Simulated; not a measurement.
# MnSi4: a trial structure relaxed, part 2 of 2

The task: take a trial cell of MnSi4 to zero force and stress.

DFT PBE, scalar-relativistic, plane waves, PAW.

**4. Final relaxation**

The end of the coarse run is made exact in the group found at a tolerance of 0.06 Å and reduced to its primitive cell.

Input file input.yaml:

```yaml
crystal:
  lattice:
    - [-2.2834038207, 2.2834038207, 3.699344675]
    - [2.2834038207, -2.2834038207, 3.699344675]
    - [2.2834038207, 2.2834038207, -3.699344675]
  atoms:
    - { symbol: Mn, position: [0.0, 0.0, 0.0], spin: 0.67 }
    - { symbol: Si, position: [0.6923799921, 0.6923799921, 0.0] }
    - { symbol: Si, position: [0.5, 0.0, 0.5] }
    - { symbol: Si, position: [0.0, 0.5, 0.5] }
    - { symbol: Si, position: [0.3076200079, 0.3076200079, 0.0] }
basis:
  ecutwfc: 420
kpoints:
  mp_grid: { grid: [12, 12, 12] }
hamiltonian:
  xc: pbe
scf:
  occupations: { method: gaussian, width: 0.1 }
output:
  forces: true
  stress: true
  eigenvalues: true
  populations: true
magnetization:
  spin_polarized: true
relax:
  adjacent_minimum: "off"
  f_tol: 0.01
  max_steps: 80
  cell: { stress_tol: 0.05 }
```

Started as:

```console
$ dft run input.yaml --threads 1 --pin off --max-ram 2560MiB --backend cpu --events-out ev --progress --plain --runs-dir out
```

Output:

```text
Warning: RAYON_NUM_THREADS=1 ignored (pool sized by the plan → 1); use --threads N
Engine: dft, x86_64-unknown-linux-gnu
Pseudopotentials: kind: paw
Pseudopotential: Mn, paw, valence charge 15, recommended cutoff 420 eV (normal), Mn.paw
Pseudopotential: Si, paw, valence charge 4, recommended cutoff 420 eV (normal), Si.paw
Functional definition: PBE
  parameter kappa = 0.804
  parameter beta = 0.06672455060314922
  exchange = pbe_x(kappa = kappa, mu = beta*pi^2/3)
  correlation = pbe_c(beta = beta)
Crystal: 5 atoms, lattice volume = 77.153 Å³
Basis set: ecut = 420 eV, 1517 PW (Γ), exchange–correlation on 72×72×72 points (8 copies of the dense FFT grid, shifted against one another)
Bands: 21, of which v1, the nominal top of the filled ones, is band 16 counted from 1 (15 counted from 0)
Symmetry: 16 space group operations
Space group: I4/mmm (ITA 139), of the structure as read, at distance tolerance 4.3e-5 Å
Magnetic group: BNS 139.531 (UNI 1191), of the structure as read, at distance tolerance 4.3e-5 Å
k-points: 163 of 1728
Non-local potential: Mn, projectors of the file, l = 0: 3, l = 1: 2, l = 2: 3, l = 3: 1
Non-local potential: Si, projectors of the file, l = 0: 2, l = 1: 2, l = 2: 2
PAW form: soft (Blöchl's): semilocal exchange-correlation on the pseudo side does not see the compensation charge
PAW one-centre angular grid: Mn, 590 points (default); XC on 64 Gauss nodes
PAW one-centre angular grid: Si, 110 points (default); XC on 64 Gauss nodes
Initial density: superposition of atomic densities (chi_scale 0.1, normalization cell)
Starting moments: Σ|m| = 0.67 μB on 1 of 5 sites
Initial wavefunctions: pseudopotential atomic-orbital guess
Functional: x = pbe(κ = 0.804, μ = 0.2195149727645171), c = pbe(β = 0.06672455060314922)
SCF iter   1: F=—  HF=-6438.435526 eV  |F-HF|=—  |Δ(HF+E_count)|=         —  Δρ=2.49e-2 (↑2.49e-2 ↓2.38e-2)  dr2=1.89e0  dr2_m=1.53e-2  M=0.495 μB ∫|m|=0.648 μB  β_m=0.30  ethr=3.10e-3  ⟨swp⟩=5.8  Hψ=33818  notcnv=0
Mixer restart at iter 1: flushing history
preconditioner: auto → Kerker (q_TF=auto, 2.344 Å⁻¹)  [metal: Δε(μ)=0.002 eV  Ē_g=6.367 eV  σ=0.100 eV  W_gap=0.01  n_scr=14 (ndim 8)  ℏωp=20.3 eV  f_vac=0.000  D(μ)=3.68/eV (n_scr^D=34)]
spin=Collinear: Kerker preconditioning applied to the charge; magnetization (m = ρ↑ − ρ↓) channel mixes plain (no charge-response kernel on spin).
SCF iter   2: F=—  HF=-6438.128064 eV  |F-HF|=—  |Δ(HF+E_count)|=   3.07e-1  Δρ=1.78e-2 (↑1.69e-2 ↓1.78e-2)  dr2=1.89e0  dr2_m=9.00e-3  M=0.553 μB ∫|m|=0.683 μB  β_m=0.47  ethr=3.10e-3  ⟨swp⟩=2.0  Hψ=10808  notcnv=0  defer=156
SCF iter   3: F=—  HF=-6439.073328 eV  |F-HF|=—  |Δ(HF+E_count)|=   9.45e-1  Δρ=1.39e-2 (↑1.38e-2 ↓1.39e-2)  dr2=1.42e0  dr2_m=4.21e-3  M=0.576 μB ∫|m|=0.699 μB  β_m=0.48  ethr=3.10e-3  ⟨swp⟩=2.3  Hψ=10282  notcnv=0  defer=183
SCF iter   4: F=—  HF=-6439.825496 eV  |F-HF|=—  |Δ(HF+E_count)|=   7.52e-1  Δρ=5.17e-3 (↑4.83e-3 ↓5.17e-3)  dr2=1.48e-1  dr2_m=4.50e-4  M=0.617 μB ∫|m|=0.734 μB  β_m=0.69  ethr=3.10e-3  ⟨swp⟩=3.1  Hψ=14274  notcnv=0  defer=171
SCF iter   5: F=—  HF=-6439.702392 eV  |F-HF|=—  |Δ(HF+E_count)|=         —  Δρ=9.46e-3 (↑3.70e-3 ↓9.46e-3)  dr2=1.32e-1  dr2_m=6.65e-3  M=0.714 μB ∫|m|=0.844 μB  β_m=0.69  ethr=4.77e-4  ⟨swp⟩=3.0  Hψ=14276  notcnv=0  defer=175
Mixer restart at iter 5: flushing history
SCF iter   6: F=—  HF=-6439.811807 eV  |F-HF|=—  |Δ(HF+E_count)|=   1.09e-1  Δρ=1.04e-2 (↑1.04e-2 ↓2.05e-3)  dr2=6.03e-2  dr2_m=1.79e-2  M=0.787 μB ∫|m|=0.936 μB  β_m=0.58  ethr=4.26e-4  ⟨swp⟩=2.2  Hψ=14525  notcnv=0  defer=183
SCF iter   7: F=—  HF=-6439.776683 eV  |F-HF|=—  |Δ(HF+E_count)|=   3.51e-2  Δρ=4.29e-3 (↑1.20e-3 ↓4.29e-3)  dr2=3.00e-2  dr2_m=1.77e-3  M=0.745 μB ∫|m|=0.898 μB  β_m=0.65  ethr=1.95e-4  ⟨swp⟩=2.0  Hψ=14458  notcnv=0  defer=200
SCF iter   8: F=—  HF=-6439.785882 eV  |F-HF|=—  |Δ(HF+E_count)|=   9.20e-3  Δρ=1.51e-3 (↑1.51e-3 ↓7.56e-4)  dr2=3.67e-4  dr2_m=8.64e-4  M=0.773 μB ∫|m|=0.944 μB  β_m=0.83  ethr=9.69e-5  ⟨swp⟩=2.0  Hψ=10555  notcnv=0  defer=202
SCF iter   9: F=—  HF=-6439.786071 eV  |F-HF|=—  |Δ(HF+E_count)|=   1.89e-4  Δρ=1.86e-3 (↑1.86e-3 ↓1.89e-4)  dr2=2.48e-3  dr2_m=6.00e-4  M=0.786 μB ∫|m|=0.966 μB  β_m=0.83  ethr=1.18e-6  ⟨swp⟩=2.2  Hψ=11288  notcnv=0  defer=202
SCF iter  10: F=—  HF=-6439.785858 eV  |F-HF|=—  |Δ(HF+E_count)|=   2.14e-4  Δρ=8.68e-4 (↑8.68e-4 ↓1.24e-4)  dr2=7.22e-4  dr2_m=1.05e-4  M=0.790 μB ∫|m|=0.976 μB  β_m=0.76  ethr=1.18e-6  ⟨swp⟩=2.0  Hψ=10294  notcnv=0  defer=200
SCF iter  11: F=—  HF=-6439.785822 eV  |F-HF|=—  |Δ(HF+E_count)|=   3.60e-5  Δρ=2.14e-4 (↑2.14e-4 ↓2.33e-5)  dr2=3.04e-5  dr2_m=9.13e-6  M=0.792 μB ∫|m|=0.982 μB  β_m=0.88  ethr=1.18e-6  ⟨swp⟩=2.0  Hψ=8852  notcnv=0  defer=200
SCF iter  12: F=—  HF=-6439.785819 eV  |F-HF|=—  |Δ(HF+E_count)|=   2.42e-6  Δρ=2.46e-5 (↑2.46e-5 ↓5.15e-6)  dr2=6.14e-7  dr2_m=7.43e-8  M=0.793 μB ∫|m|=0.984 μB  β_m=0.94  ethr=9.82e-8  ⟨swp⟩=1.7  Hψ=8184  notcnv=0  defer=200
SCF iter  13: F=—  HF=-6439.785819 eV  |F-HF|=—  |Δ(HF+E_count)|=   7.35e-9  Δρ=1.06e-6 (↑1.06e-6 ↓8.65e-7)  dr2=1.57e-9  dr2_m=3.79e-10  M=0.794 μB ∫|m|=0.985 μB  β_m=0.97  ethr=1.98e-9  ⟨swp⟩=2.2  Hψ=9773  notcnv=0  defer=200
SCF iter  14: F=-6439.785819 eV  HF=-6439.785819 eV  |F-HF|=1.13e-9  |Δ(HF+E_count)|=  8.85e-10  Δρ=9.47e-7 (↑9.47e-7 ↓3.72e-7)  dr2=1.30e-9  dr2_m=6.59e-11  M=0.794 μB ∫|m|=0.985 μB  ethr=5.07e-12  ⟨swp⟩=4.2  Hψ=25023  notcnv=0
SCF 1 converged in 14 iterations: F = -6439.785819 eV  dr2 = 1.30e-9
relax step   1: F+E_penalty+E_count = -6439.78581922 eV  Δ(F+E_penalty+E_count) = +0.000e0 eV  max|allowed force component| = 1.723e-2 eV/Å  Δτ_max = 0.0000 Å  P = +0.121 GPa  Ω = 77.153 Å³  (14 SCF iters, dr2 threshold 1.00e-7 eV, accepted)
[... 15 lines left out ...]
relax step   2: F+E_penalty+E_count = -6439.78666953 eV  Δ(F+E_penalty+E_count) = -8.503e-4 eV  max|allowed force component| = 2.414e-3 eV/Å  Δτ_max = 0.0025 Å  P = +0.062 GPa  Ω = 77.182 Å³  energy of the carried Pulay correction = -5.483e-6 eV  (7 SCF iters, dr2 threshold 5.00e-7 eV, accepted)
[... 13 lines left out ...]
relax step   3: F+E_penalty+E_count = -6439.78730381 eV  Δ(F+E_penalty+E_count) = -6.343e-4 eV  max|allowed force component| = 3.789e-3 eV/Å  Δτ_max = 0.0146 Å  P = +0.219 GPa  Ω = 77.013 Å³  energy of the carried Pulay correction = +2.579e-5 eV  (7 SCF iters, dr2 threshold 2.44e-7 eV, accepted)
[... 13 lines left out ...]
relax step   4: F+E_penalty+E_count = -6439.78734581 eV  Δ(F+E_penalty+E_count) = -4.200e-5 eV  max|allowed force component| = 7.796e-3 eV/Å  Δτ_max = 0.0012 Å  P = -0.142 GPa  Ω = 77.285 Å³  energy of the carried Pulay correction = -2.440e-5 eV  (7 SCF iters, dr2 threshold 1.90e-7 eV, accepted)
[... 13 lines left out ...]
relax step   5: F+E_penalty+E_count = -6439.78742462 eV  Δ(F+E_penalty+E_count) = -7.881e-5 eV  max|allowed force component| = 7.149e-4 eV/Å  Δτ_max = 0.0017 Å  P = +0.001 GPa  Ω = 77.183 Å³  energy of the carried Pulay correction = -5.645e-6 eV  (8 SCF iters, dr2 threshold 5.18e-8 eV, accepted)
[... 12 lines left out ...]
relax step   6: F+E_penalty+E_count = -6439.78743485 eV  Δ(F+E_penalty+E_count) = -1.023e-5 eV  max|allowed force component| = 7.082e-4 eV/Å  Δτ_max = 0.0000 Å  P = +0.002 GPa  Ω = 77.183 Å³  stress off target by 1.91e-3 GPa  SCF on the basis re-selected at this cell (its energy is not comparable with the rows above)  (6 SCF iters)
basis re-selected at this cell: Δ(F+E_penalty+E_count) = -1.023e-5 eV, ΔP = +0.000 GPa vs the last step (what re-selecting the basis moved, of the pressure what is left beyond the Pulay correction that the steps carried, after the strain that the cell walked since its last selection, with what the two solves' SCF thresholds leave and, on support functions, any second-order correction that the steps lacked; it is no measure of the basis error at this ecutwfc). This SCF's stress stands 1.91e-3 GPa from its target on what of the cell is left free (relax.cell.stress_tol is 5.00e-2 GPa) and its largest allowed force component is 7.08e-4 eV/Å (relax.f_tol is 1.00e-2 eV/Å): within both
SCF converged after 6 iterations
Magnetization: 0.8182 μB (15.9091 up, 15.0909 down)
Absolute magnetization: 1.0182 μB (∫|ρ↑−ρ↓|, with the PAW one-centre terms)
Spin contamination: 0.0597 ħ² per cell (⟨S²⟩ above its minimum at these occupations)
Per-site moments (μB) at R_I (Å): [(0.7863209935236014, 0.9375861618350608), (-0.00015708420958085586, 0.9375861618350612), (-0.008275474987328372, 0.9456639964725074), (-0.008275474987328337, 0.9456639964725074), (-0.0001570842095808913, 0.9375861618350608)]
Free energy (F): -6439.787435 eV
Harris-Foulkes:  -6439.787435 eV  (|F-HF|=2.73e-12)
Internal energy: -6439.768285 eV  (E = F + TS)
E sigma→0 (E₀):  -6439.777860 eV
Entropy (-TS):   -0.019150 eV (-3.830 meV/atom)
Fermi energy:    10.369540 eV
--- Per-component energies (eV) ---
  E_band       = -225.423408
  E_kinetic    = 471.373188
  E_local      = -2938.408384  (includes V_loc(G=0)·N_el)
  E_nonlocal   = 342.005526
  E_hartree    = 1271.060235
  E_xc         = -337.586298
  E_vxc        = -336.544429  (∫ρ·V_xc dr)
  E_paw        = -3348.080651  (= ΣΔE_a)
  E_vpaw       = -305.969807  (= ΣTr[D̂ρ^β])
  E_aug_tail   = 0.000019  (compensation charges beyond the density's cutoff)
  E_ewald      = -1900.131920
  E_smearing   = -0.019150  (= −TS)
  E_closure    = -0.000000  (closes the sum)
  Σ components = -6439.787435   (vs F -6439.787435, Δ=0.00e0)
--- Forces (eV/Å), atoms counted from 1 ---
  atom   1  Mn    -0.00000000     0.00000000    -0.00000000
  atom   2  Si     0.00000000    -0.00000000     0.00070817
  atom   3  Si     0.00000000    -0.00000000     0.00000000
  atom   4  Si     0.00000000     0.00000000     0.00000000
  atom   5  Si     0.00000000     0.00000000    -0.00070817
  max |Σ_I F_I| component: 1.39e-17 eV/Å
--- Stress (GPa, compression-positive) ---
        0.001913       0.000000      -0.000000
        0.000000       0.001913      -0.000000
        0.000000       0.000000       0.001069
  P = ⅓ Tr σ = 0.0016 GPa (0.016 kbar)
--- Band table (eV; the first three rows and the last of 326) ---
  k-point 0 ↑: bands = ["-68.9538", "-37.7943", "-37.7943", "-37.6988", "-2.4310", "4.2565", "5.5190", "5.7455", "6.6632", "6.6632", "6.9918", "6.9918", "7.3338", "8.3444", "8.3670", "8.7301", "10.4885", "10.4885", "10.9413", "11.0305", "11.0305"]
  k-point 1 ↑: bands = ["-68.9538", "-37.7944", "-37.7944", "-37.6988", "-2.3365", "4.0714", "5.2005", "5.7013", "5.8761", "6.6178", "6.8993", "7.3843", "8.0600", "8.3457", "8.4783", "9.1562", "10.0127", "10.1624", "11.1597", "11.1674", "11.4551"]
  k-point 2 ↑: bands = ["-68.9537", "-37.7946", "-37.7946", "-37.6988", "-2.0551", "3.6856", "4.6614", "4.7722", "5.7921", "5.9898", "7.3663", "7.7962", "8.1213", "8.3651", "8.8755", "9.7974", "9.9696", "10.2119", "11.5632", "11.6865", "12.1256"]
  k-point 162 ↓: bands = ["-68.0557", "-36.9668", "-36.8449", "-36.8449", "-0.5413", "0.9681", "3.3699", "4.1486", "4.8892", "4.8892", "8.5391", "9.4232", "9.4232", "9.4702", "10.7808", "12.1579", "12.1579", "12.7232", "12.7232", "13.0584", "13.2936"]
--- Relaxed structure (5 steps of the walk, 5 accepted, 1 SCFs on fresh bases) ---
  F+E_penalty+E_count = -6439.78743485 eV   max|allowed force component| = 7.082e-4 eV/Å   (the final SCF, on the basis selected at the relaxed cell)
  cell:  # Å, volume = 77.1831 Å³
    - [-2.2925187793272905, 2.2925187793272905, 3.6714417132716513]
    - [2.2925187793272905, -2.2925187793272905, 3.6714417132716513]
    - [2.2925187793272905, 2.2925187793272905, -3.6714417132716513]
  atoms:
    - { symbol: Mn, position: [1.1070240966984676e-35, -1.4496744123432309e-36, 9.620566554641446e-36] }
    - { symbol: Si, position: [0.6904572743607924, 0.6904572743607924, 1.624637678539e-35] }
    - { symbol: Si, position: [0.5, 1.514355882633975e-35, 0.5] }
    - { symbol: Si, position: [-2.711214219471967e-35, 0.5, 0.5] }
    - { symbol: Si, position: [0.3095427256392075, 0.3095427256392075, -9.765607470740731e-36] }
--- Löwdin populations: 5 sites ---
  site symbol       q [e]    m [muB]
     0     Mn     14.7866     0.8627
     1     Si      3.8623    -0.0033
     2     Si      4.0371    -0.0137
     3     Si      4.0371    -0.0137
     4     Si      3.8623    -0.0033
  spilling = 0.013378 (of n_electrons = 31.000000)
```

It took 7.6 min on 1 thread of AMD EPYC, shared host; peak memory 0.77 GiB.

Relaxation path:

| step | E - E(step 1) (eV/cell) | largest force component (eV/Å) | pressure (GPa) | volume (Å³) |
| --- | --- | --- | --- | --- |
| 1 | 0.0000 | 0.0172 | 0.12 | 77.15 |
| 2 | -0.0009 | 0.0024 | 0.06 | 77.18 |
| 3 | -0.0015 | 0.0038 | 0.22 | 77.01 |
| 4 | -0.0015 | 0.0078 | -0.14 | 77.28 |
| 5 | -0.0016 | 0.0007 | 0.00 | 77.18 |
| 6 | -0.0016 | 0.0007 | 0.00 | 77.18 |

Step 1 is the start. Step 6 repeats the geometry before it on a plane-wave basis chosen anew for that cell, so its energy need not be comparable with the rows above.

Lengths and angles in the start's conventional setting:

|  | before | after | change |
| --- | --- | --- | --- |
| a (Å) | 4.567 | 4.585 | +0.4 % |
| b (Å) | 4.567 | 4.585 | +0.4 % |
| c (Å) | 7.399 | 7.343 | -0.8 % |
| volume (Å³/atom) | 15.43 | 15.44 | 0.0 % |
| shortest distance (Å) | 2.276 | 2.273 | -0.1 % |
| space group (0.01 Å) | I4/mmm | I4/mmm | same |

The run keeps the 16 symmetry operations of the start, so it could not have lowered the symmetry.

By site:

```tsv
atom	moment in the atom's sphere (μB)	Löwdin electrons
Mn1	0.79	14.79
Si2	0.00	3.86
Si3	-0.01	4.04
Si4	-0.01	4.04
Si5	0.00	3.86
```

The Löwdin counts miss 0.41 of the 31 electrons, which the atomic orbitals do not span, so they are no charges.

**5. Outcome**

This closing draws on all 2 parts. Changes of volume or cell count from the first structure of part 1.

| quantity | value |
| --- | --- |
| symmetry at the end (tolerance 0.05 Å) | space group I4/mmm (No. 139) |
| conventional cell | a = 4.585 Å, b = 4.585 Å, c = 7.343 Å, α = 90.00°, β = 90.00°, γ = 90.00° |
| volume | 15.44 Å³/atom |
| energy over the elements | +0.46 eV/atom |
| gap on the mesh | none (metal) |
| total moment | 0.82 μB/cell |

What this shows: The space group I4/mmm (No. 139) is kept, and the volume per atom shrinks by 13.2 % from the first guess. The formation energy is positive, so the separate elements lie lower. No finished test with a distortion of lower symmetry is shown, so the end may be a saddle point. Other magnetic orders were not searched.
